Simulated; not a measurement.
# Sr: biaxial against axial strain, part 2 of 2

The task, for Sr: map the energy over biaxial and axial strain.

DFT PBEsol, scalar-relativistic, plane waves, PAW. The steps go on from the part before.

### Step 17. p = 0.000, q = -0.025

This is Sr in the hcp structure; at room conditions it is fcc.

Contents of input.yaml:

```yaml
crystal:
  lattice:
    - [4.3100002207, 0.0, 0.0]
    - [-2.1550001104, 3.7325696814, 0.0]
    - [0.0, 0.0, 6.87375]
  atoms:
    - { symbol: Sr, position: [0.3333333333, 0.6666666667, 0.25] }
    - { symbol: Sr, position: [0.6666666667, 0.3333333333, 0.75] }
basis:
  ecutwfc: 420
kpoints:
  mp_grid: { grid: [12, 12, 8] }
hamiltonian:
  xc: pbesol
scf:
  occupations: { method: gaussian, width: 0.15 }
output:
  forces: true
  stress: true
  eigenvalues: true
```

Command:

```console
> dft run input.yaml --threads 1 --pin off --max-ram 2560MiB --backend cpu --events-out ev --progress --plain --runs-dir out
```

Standard output, shortened:

```text
[...]
SCF converged after 6 iterations
Free energy (F): -6984.416564 eV
[...]
E sigma→0 (E₀):  -6984.402959 eV
Entropy (-TS):   -0.027209 eV (-13.604 meV/atom)
Fermi energy:    4.972560 eV
[...]
--- Forces (eV/Å), atoms counted from 1 ---
  atom   1  Sr     0.00000000    -0.00000000     0.00000000
  atom   2  Sr    -0.00000000     0.00000000     0.00000000
[...]
--- Stress (GPa, compression-positive) ---
       -0.776254      -0.000000       0.000000
       -0.000000      -0.776254       0.000000
        0.000000       0.000000      -0.238094
  P = ⅓ Tr σ = -0.5969 GPa (-5.969 kbar)
--- Band table (eV; the first three rows and the last of 95) ---
  k-point 0: bands = ["-31.5784", "-31.5631", "-13.6836", "-13.5125", "-13.5125", "-13.4818", "-13.4818", "-13.4765", "1.2946", "3.8741", "5.0976", "7.2094", "7.2094", "7.3641"]
[...]
```

Wall time 6.9 s (1 thread of Arm Neoverse V1, shared host); peak memory 0.4 GiB.

### Step 18. At p = 0.000, q = 0.025

Edit input.yaml of step 17 so:

```diff
@@ -4,3 +4,3 @@
     - [-2.1550001104, 3.7325696814, 0.0]
-    - [0.0, 0.0, 6.87375]
+    - [0.0, 0.0, 7.22625]
   atoms:
```

Command:

```console
> dft run input.yaml --threads 1 --pin off --max-ram 2560MiB --backend cpu --events-out ev --progress --plain --runs-dir out
```

Standard output, shortened:

```text
Warning: RAYON_NUM_THREADS=1 ignored (pool sized by the plan → 1); use --threads N
[...]
[... 3 set-up lines as earlier in the session ...]
[...]
Crystal: 2 atoms, lattice volume = 116.251 Å³
Basis set: ecut = 420 eV, 2251 PW (Γ), exchange–correlation on 60×60×100 points (8 copies of the dense FFT grid, shifted against one another)
Bands: 14, of which v1, the nominal top of the filled ones, is band 10 counted from 1 (9 counted from 0)
[... 1 set-up line as earlier in the session ...]
Space group: P63/mmc (ITA 194), of the structure as read, at distance tolerance 4.9e-5 Å
k-points: 95 of 1152
[...]
SCF iter   1: F=—  HF=-6984.388053 eV  |F-HF|=—  |Δ(HF+E_count)|=         —  Δρ=1.82e-3  dr2=7.33e-3  ethr=1.77e-3  ⟨swp⟩=8.8  Hψ=9750  notcnv=0
[...]
SCF iter   6: F=-6984.387625 eV  HF=-6984.387625 eV  |F-HF|=5.49e-9  |Δ(HF+E_count)|=   1.61e-8  Δρ=3.60e-6  dr2=1.58e-8  ethr=5.00e-10  ⟨swp⟩=7.3  Hψ=7478  notcnv=0
[...]
SCF converged after 6 iterations
Free energy (F): -6984.387625 eV
[...]
E sigma→0 (E₀):  -6984.373887 eV
Entropy (-TS):   -0.027475 eV (-13.738 meV/atom)
Fermi energy:    4.619839 eV
[...]
--- Forces (eV/Å), atoms counted from 1 ---
  atom   1  Sr     0.00000000    -0.00000000     0.00000000
  atom   2  Sr    -0.00000000     0.00000000     0.00000000
[...]
--- Stress (GPa, compression-positive) ---
       -0.940557      -0.000000       0.000000
       -0.000000      -0.940557       0.000000
        0.000000       0.000000      -1.357076
  P = ⅓ Tr σ = -1.0794 GPa (-10.794 kbar)
--- Band table (eV; the first three rows and the last of 95) ---
  k-point 0: bands = ["-32.0181", "-32.0087", "-14.0775", "-13.9459", "-13.9459", "-13.9265", "-13.9265", "-13.9265", "1.0399", "3.4160", "4.5303", "6.7333", "6.8857", "6.8857"]
[...]
```

It took 7.3 s on 1 thread of Arm Neoverse V1, shared host; peak memory 0.4 GiB.

### Step 19. Point p = 0.025, q = -0.050

Edit input.yaml of step 18 so:

```diff
@@ -2,5 +2,5 @@
   lattice:
-    - [4.3100002207, 0.0, 0.0]
-    - [-2.1550001104, 3.7325696814, 0.0]
-    - [0.0, 0.0, 7.22625]
+    - [4.4177502262, 0.0, 0.0]
+    - [-2.2088751131, 3.8258839234, 0.0]
+    - [0.0, 0.0, 6.6975]
   atoms:
```

Command:

```console
> dft run input.yaml --threads 1 --pin off --max-ram 2560MiB --backend cpu --events-out ev --progress --plain --runs-dir out
```

Standard output, shortened:

```text
Warning: RAYON_NUM_THREADS=1 ignored (pool sized by the plan → 1); use --threads N
[...]
[... 3 set-up lines as earlier in the session ...]
[...]
Crystal: 2 atoms, lattice volume = 113.200 Å³
Basis set: ecut = 420 eV, 2237 PW (Γ), exchange–correlation on 60×60×90 points (8 copies of the dense FFT grid, shifted against one another)
Bands: 14, of which v1, the nominal top of the filled ones, is band 10 counted from 1 (9 counted from 0)
[... 1 set-up line as earlier in the session ...]
Space group: P63/mmc (ITA 194), of the structure as read, at distance tolerance 4.8e-5 Å
k-points: 95 of 1152
[...]
SCF iter   1: F=—  HF=-6984.382671 eV  |F-HF|=—  |Δ(HF+E_count)|=         —  Δρ=1.72e-3  dr2=6.28e-3  ethr=1.77e-3  ⟨swp⟩=8.4  Hψ=9634  notcnv=0
[...]
SCF iter   6: F=-6984.382230 eV  HF=-6984.382230 eV  |F-HF|=6.01e-9  |Δ(HF+E_count)|=   1.90e-8  Δρ=3.43e-6  dr2=2.25e-8  ethr=5.00e-10  ⟨swp⟩=7.1  Hψ=7259  notcnv=0
[...]
SCF converged after 6 iterations
Free energy (F): -6984.382230 eV
[...]
E sigma→0 (E₀):  -6984.368814 eV
Entropy (-TS):   -0.026831 eV (-13.416 meV/atom)
Fermi energy:    4.813065 eV
[...]
--- Forces (eV/Å), atoms counted from 1 ---
  atom   1  Sr     0.00000000    -0.00000000     0.00000000
  atom   2  Sr     0.00000000     0.00000000     0.00000000
[...]
--- Stress (GPa, compression-positive) ---
       -1.237749       0.000000       0.000000
       -0.000000      -1.237749       0.000000
        0.000000       0.000000       0.158633
  P = ⅓ Tr σ = -0.7723 GPa (-7.723 kbar)
--- Band table (eV; the first three rows and the last of 95) ---
  k-point 0: bands = ["-31.7872", "-31.7702", "-13.8985", "-13.7314", "-13.7314", "-13.6942", "-13.6942", "-13.6850", "1.1733", "3.8649", "5.1156", "6.9539", "6.9539", "7.4146"]
[...]
```

Run time: 7.7 s. Hardware: 1 thread of Arm Neoverse V1, shared host; peak memory 0.4 GiB.

### Step 20. Point p = 0.025, q = 0.000

Edit input.yaml of step 19 so:

```diff
@@ -4,3 +4,3 @@
     - [-2.2088751131, 3.8258839234, 0.0]
-    - [0.0, 0.0, 6.6975]
+    - [0.0, 0.0, 7.05]
   atoms:
```

Command:

```console
> dft run input.yaml --threads 1 --pin off --max-ram 2560MiB --backend cpu --events-out ev --progress --plain --runs-dir out
```

Standard output, shortened:

```text
[...]
SCF converged after 6 iterations
Free energy (F): -6984.365626 eV
[...]
E sigma→0 (E₀):  -6984.351822 eV
Entropy (-TS):   -0.027607 eV (-13.804 meV/atom)
Fermi energy:    4.477254 eV
[...]
--- Forces (eV/Å), atoms counted from 1 ---
  atom   1  Sr     0.00000000    -0.00000000    -0.00000000
  atom   2  Sr     0.00000000     0.00000000     0.00000000
[...]
--- Stress (GPa, compression-positive) ---
       -1.415306       0.000000       0.000000
        0.000000      -1.415306       0.000000
        0.000000       0.000000      -0.991716
  P = ⅓ Tr σ = -1.2741 GPa (-12.741 kbar)
--- Band table (eV; the first three rows and the last of 95) ---
  k-point 0: bands = ["-32.2242", "-32.2136", "-14.2893", "-14.1608", "-14.1608", "-14.1371", "-14.1371", "-14.1320", "0.9197", "3.4215", "4.5171", "6.6437", "6.6437", "6.7824", "7.0435", "7.0435", "7.4338", "7.4338"]
[...]
```

Run time: 12 s. Hardware: 1 thread of Arm Neoverse V1, shared host; peak memory 0.44 GiB.

### Step 21. p = 0.025, q = 0.050

Edit input.yaml of step 20 so:

```diff
@@ -4,3 +4,3 @@
     - [-2.2088751131, 3.8258839234, 0.0]
-    - [0.0, 0.0, 7.05]
+    - [0.0, 0.0, 7.4025]
   atoms:
```

Command:

```console
> dft run input.yaml --threads 1 --pin off --max-ram 2560MiB --backend cpu --events-out ev --progress --plain --runs-dir out
```

Standard output, shortened:

```text
[...]
SCF converged after 6 iterations
Free energy (F): -6984.311632 eV
[...]
E sigma→0 (E₀):  -6984.297934 eV
Entropy (-TS):   -0.027395 eV (-13.698 meV/atom)
Fermi energy:    4.154628 eV
[...]
--- Forces (eV/Å), atoms counted from 1 ---
  atom   1  Sr    -0.00000000    -0.00000000    -0.00000000
  atom   2  Sr     0.00000000     0.00000000     0.00000000
[...]
--- Stress (GPa, compression-positive) ---
       -1.519593       0.000000       0.000000
       -0.000000      -1.519593       0.000000
        0.000000       0.000000      -1.877849
  P = ⅓ Tr σ = -1.6390 GPa (-16.390 kbar)
--- Band table (eV; the first three rows and the last of 95) ---
  k-point 0: bands = ["-32.6333", "-32.6267", "-14.6631", "-14.5634", "-14.5634", "-14.5486", "-14.5484", "-14.5484", "0.6935", "2.9868", "4.0119", "6.2034", "6.3439", "6.3439"]
[...]
```

Run time: 8.2 s. Hardware: 1 thread of Arm Neoverse V1, shared host; peak memory 0.41 GiB.

### Step 22. Point p = 0.050, q = -0.025

Edit input.yaml of step 21 so:

```diff
@@ -2,5 +2,5 @@
   lattice:
-    - [4.4177502262, 0.0, 0.0]
-    - [-2.2088751131, 3.8258839234, 0.0]
-    - [0.0, 0.0, 7.4025]
+    - [4.5255002317, 0.0, 0.0]
+    - [-2.2627501159, 3.9191981655, 0.0]
+    - [0.0, 0.0, 6.87375]
   atoms:
```

Command:

```console
> dft run input.yaml --threads 1 --pin off --max-ram 2560MiB --backend cpu --events-out ev --progress --plain --runs-dir out
```

Standard output, shortened:

```text
[...]
SCF converged after 6 iterations
Free energy (F): -6984.323238 eV
[...]
E sigma→0 (E₀):  -6984.309414 eV
Entropy (-TS):   -0.027649 eV (-13.824 meV/atom)
Fermi energy:    4.332229 eV
[...]
--- Forces (eV/Å), atoms counted from 1 ---
  atom   1  Sr     0.00000000    -0.00000000     0.00000000
  atom   2  Sr    -0.00000000     0.00000000    -0.00000000
[...]
--- Stress (GPa, compression-positive) ---
       -1.775983      -0.000000      -0.000000
       -0.000000      -1.775983       0.000000
       -0.000000       0.000000      -0.656154
  P = ⅓ Tr σ = -1.4027 GPa (-14.027 kbar)
--- Band table (eV; the first three rows and the last of 95) ---
  k-point 0: bands = ["-32.4175", "-32.4058", "-14.4869", "-14.3616", "-14.3616", "-14.3330", "-14.3330", "-14.3243", "0.8116", "3.4295", "4.5339", "6.4100", "6.4100", "6.8267", "6.8583", "6.8583", "7.0731", "7.0731"]
[...]
```

Run time: 11 s. Hardware: 1 thread of Arm Neoverse V1, shared host; peak memory 0.45 GiB.

### Step 23. At p = 0.050, q = 0.025

Edit input.yaml of step 22 so:

```diff
@@ -4,3 +4,3 @@
     - [-2.2627501159, 3.9191981655, 0.0]
-    - [0.0, 0.0, 6.87375]
+    - [0.0, 0.0, 7.22625]
   atoms:
```

Command:

```console
> dft run input.yaml --threads 1 --pin off --max-ram 2560MiB --backend cpu --events-out ev --progress --plain --runs-dir out
```

Standard output, shortened:

```text
[...]
SCF converged after 6 iterations
Free energy (F): -6984.279061 eV
[...]
E sigma→0 (E₀):  -6984.265037 eV
Entropy (-TS):   -0.028048 eV (-14.024 meV/atom)
Fermi energy:    4.020460 eV
[...]
--- Forces (eV/Å), atoms counted from 1 ---
  atom   1  Sr    -0.00000000    -0.00000000     0.00000000
  atom   2  Sr     0.00000000     0.00000000     0.00000000
[...]
--- Stress (GPa, compression-positive) ---
       -1.887004       0.000000       0.000000
       -0.000000      -1.887004       0.000000
        0.000000       0.000000      -1.561542
  P = ⅓ Tr σ = -1.7785 GPa (-17.785 kbar)
--- Band table (eV; the first three rows and the last of 95) ---
  k-point 0: bands = ["-32.8260", "-32.8187", "-14.8590", "-14.7628", "-14.7628", "-14.7446", "-14.7446", "-14.7395", "0.5867", "3.0064", "4.0007", "6.1214", "6.1214", "6.2456", "6.4875", "6.4875", "6.8526", "6.8526"]
[...]
```

It took 12 s on 1 thread of Arm Neoverse V1, shared host; peak memory 0.46 GiB.

### Step 24. Point p = -0.025, q = -0.025

Edit input.yaml of step 23 so:

```diff
@@ -2,5 +2,5 @@
   lattice:
-    - [4.5255002317, 0.0, 0.0]
-    - [-2.2627501159, 3.9191981655, 0.0]
-    - [0.0, 0.0, 7.22625]
+    - [4.2022502152, 0.0, 0.0]
+    - [-2.1011251076, 3.6392554394, 0.0]
+    - [0.0, 0.0, 6.87375]
   atoms:
```

Command:

```console
> dft run input.yaml --threads 1 --pin off --max-ram 2560MiB --backend cpu --events-out ev --progress --plain --runs-dir out
```

Standard output, shortened:

```text
Warning: RAYON_NUM_THREADS=1 ignored (pool sized by the plan → 1); use --threads N
[...]
[... 3 set-up lines as earlier in the session ...]
[...]
Crystal: 2 atoms, lattice volume = 105.121 Å³
Basis set: ecut = 420 eV, 2021 PW (Γ), exchange–correlation on 60×60×96 points (8 copies of the dense FFT grid, shifted against one another)
Bands: 14, of which v1, the nominal top of the filled ones, is band 10 counted from 1 (9 counted from 0)
[... 2 set-up lines as earlier in the session ...]
k-points: 95 of 1152
[...]
SCF iter   1: F=—  HF=-6984.432367 eV  |F-HF|=—  |Δ(HF+E_count)|=         —  Δρ=2.01e-3  dr2=7.84e-3  ethr=1.77e-3  ⟨swp⟩=8.5  Hψ=9651  notcnv=0
[...]
SCF iter   6: F=-6984.431504 eV  HF=-6984.431504 eV  |F-HF|=1.48e-9  |Δ(HF+E_count)|=   2.90e-8  Δρ=3.20e-6  dr2=9.19e-9  ethr=5.00e-10  ⟨swp⟩=7.2  Hψ=7369  notcnv=0
[...]
SCF converged after 6 iterations
Free energy (F): -6984.431504 eV
[...]
E sigma→0 (E₀):  -6984.417614 eV
Entropy (-TS):   -0.027780 eV (-13.890 meV/atom)
Fermi energy:    5.315143 eV
[...]
--- Forces (eV/Å), atoms counted from 1 ---
  atom   1  Sr     0.00000000    -0.00000000     0.00000000
  atom   2  Sr     0.00000000     0.00000000     0.00000000
[...]
--- Stress (GPa, compression-positive) ---
       -0.070331       0.000000       0.000000
        0.000000      -0.070331       0.000000
        0.000000       0.000000      -0.001911
  P = ⅓ Tr σ = -0.0475 GPa (-0.475 kbar)
--- Band table (eV; the first three rows and the last of 95) ---
  k-point 0: bands = ["-31.1253", "-31.1079", "-13.2490", "-13.0502", "-13.0502", "-13.0186", "-13.0186", "-13.0158", "1.5701", "4.1267", "5.4193", "7.6434", "7.6468", "7.6468"]
[...]
```

It took 6.6 s on 1 thread of Arm Neoverse V1, shared host; peak memory 0.39 GiB.

### Step 25. Point p = -0.025, q = 0.025

Edit input.yaml of step 24 so:

```diff
@@ -4,3 +4,3 @@
     - [-2.1011251076, 3.6392554394, 0.0]
-    - [0.0, 0.0, 6.87375]
+    - [0.0, 0.0, 7.22625]
   atoms:
```

Command:

```console
> dft run input.yaml --threads 1 --pin off --max-ram 2560MiB --backend cpu --events-out ev --progress --plain --runs-dir out
```

Standard output, shortened:

```text
[...]
SCF converged after 6 iterations
Free energy (F): -6984.409515 eV
[...]
E sigma→0 (E₀):  -6984.395426 eV
Entropy (-TS):   -0.028177 eV (-14.089 meV/atom)
Fermi energy:    4.945282 eV
[...]
--- Forces (eV/Å), atoms counted from 1 ---
  atom   1  Sr     0.00000000    -0.00000000     0.00000000
  atom   2  Sr     0.00000000     0.00000000     0.00000000
[...]
--- Stress (GPa, compression-positive) ---
       -0.250832      -0.000000       0.000000
       -0.000000      -0.250832       0.000000
        0.000000       0.000000      -1.259995
  P = ⅓ Tr σ = -0.5872 GPa (-5.872 kbar)
--- Band table (eV; the first three rows and the last of 95) ---
  k-point 0: bands = ["-31.5819", "-31.5712", "-13.6551", "-13.5007", "-13.5007", "-13.4855", "-13.4809", "-13.4809", "1.2984", "3.6496", "4.8321", "6.9883", "7.3036", "7.3036"]
[...]
```

It took 7.2 s on 1 thread of Arm Neoverse V1, shared host; peak memory 0.4 GiB.

### Step 26. Point p = 0.025, q = -0.025

Edit input.yaml of step 25 so:

```diff
@@ -2,5 +2,5 @@
   lattice:
-    - [4.2022502152, 0.0, 0.0]
-    - [-2.1011251076, 3.6392554394, 0.0]
-    - [0.0, 0.0, 7.22625]
+    - [4.4177502262, 0.0, 0.0]
+    - [-2.2088751131, 3.8258839234, 0.0]
+    - [0.0, 0.0, 6.87375]
   atoms:
```

Command:

```console
> dft run input.yaml --threads 1 --pin off --max-ram 2560MiB --backend cpu --events-out ev --progress --plain --runs-dir out
```

Standard output, shortened:

```text
[...]
SCF converged after 6 iterations
Free energy (F): -6984.379266 eV
[...]
E sigma→0 (E₀):  -6984.365636 eV
Entropy (-TS):   -0.027260 eV (-13.630 meV/atom)
Fermi energy:    4.645408 eV
[...]
--- Forces (eV/Å), atoms counted from 1 ---
  atom   1  Sr     0.00000000     0.00000000     0.00000000
  atom   2  Sr    -0.00000000     0.00000000     0.00000000
[...]
--- Stress (GPa, compression-positive) ---
       -1.334500       0.000000       0.000000
       -0.000000      -1.334500       0.000000
        0.000000       0.000000      -0.462252
  P = ⅓ Tr σ = -1.0438 GPa (-10.438 kbar)
--- Band table (eV; the first three rows and the last of 95) ---
  k-point 0: bands = ["-32.0088", "-31.9954", "-14.0960", "-13.9490", "-13.9490", "-13.9193", "-13.9193", "-13.9124", "1.0427", "3.6427", "4.8034", "6.7978", "6.7978", "7.0920", "7.2416", "7.2417", "7.5494", "7.5494"]
[...]
```

Run time: 12 s. Hardware: 1 thread of Arm Neoverse V1, shared host; peak memory 0.44 GiB.

### Step 27. Point p = 0.025, q = 0.025

Edit input.yaml of step 26 so:

```diff
@@ -4,3 +4,3 @@
     - [-2.2088751131, 3.8258839234, 0.0]
-    - [0.0, 0.0, 6.87375]
+    - [0.0, 0.0, 7.22625]
   atoms:
```

Command:

```console
> dft run input.yaml --threads 1 --pin off --max-ram 2560MiB --backend cpu --events-out ev --progress --plain --runs-dir out
```

Standard output, shortened:

```text
[...]
SCF converged after 6 iterations
Free energy (F): -6984.342755 eV
[...]
E sigma→0 (E₀):  -6984.329025 eV
Entropy (-TS):   -0.027460 eV (-13.730 meV/atom)
Fermi energy:    4.312465 eV
[...]
--- Forces (eV/Å), atoms counted from 1 ---
  atom   1  Sr     0.00000000     0.00000000     0.00000000
  atom   2  Sr     0.00000000     0.00000000     0.00000000
[...]
--- Stress (GPa, compression-positive) ---
       -1.476941      -0.000000       0.000000
        0.000000      -1.476941       0.000000
        0.000000       0.000000      -1.460417
  P = ⅓ Tr σ = -1.4714 GPa (-14.714 kbar)
--- Band table (eV; the first three rows and the last of 95) ---
  k-point 0: bands = ["-32.4325", "-32.4242", "-14.4785", "-14.3659", "-14.3659", "-14.3471", "-14.3471", "-14.3441", "0.8035", "3.2025", "4.2541", "6.4861", "6.4922", "6.4922", "6.8514", "6.8514", "7.3209", "7.3209"]
[...]
```

Run time: 12 s. Hardware: 1 thread of Arm Neoverse V1, shared host; peak memory 0.45 GiB.

### Step 28. The scan collected

Energy above the undisturbed cell in meV/atom; points alike by symmetry are filled in, and a dash was not computed:

```
 p \ q  -0.050  -0.025  0.000  0.025  0.050
-0.050    -1.2    -6.4   -5.2    1.7   13.6
-0.025    -9.1   -12.2   -9.4   -1.2   11.6
 0.000    -3.9    -4.8    0.0    9.7   23.8
 0.025    12.4    13.9   20.7   32.1   47.7
 0.050    38.2    41.9   50.7   64.0   81.1
```

Pressure in GPa:

```
 p \ q  -0.050  -0.025  0.000  0.025  0.050
-0.050     1.0     0.6    0.3    0.0   -0.2
-0.025     0.3     0.0   -0.3   -0.6   -0.8
 0.000    -0.3    -0.6   -0.9   -1.1   -1.3
 0.025    -0.8    -1.0   -1.3   -1.5   -1.6
 0.050    -1.2    -1.4   -1.6   -1.8   -1.9
```

### Step 29. Results

What follows sums up all 2 parts.

```
                         quantity                                     value
                    highest point  81.1 meV/atom at (p, q) = (0.050, 0.050)
lowest point away from the origin        -12.2 meV/atom at (-0.025, -0.025)
```

In words: Of the points run, the lowest is (-0.025, -0.025), 12.2 meV/atom below the undisturbed cell, which was taken as given and not relaxed at this level. At |p| = |q| = 0.050, points where p and q have the same sign cost 39.9 meV/atom on average, those of opposite sign 25.9: stretching in the plane is cheaper with a contraction along z.
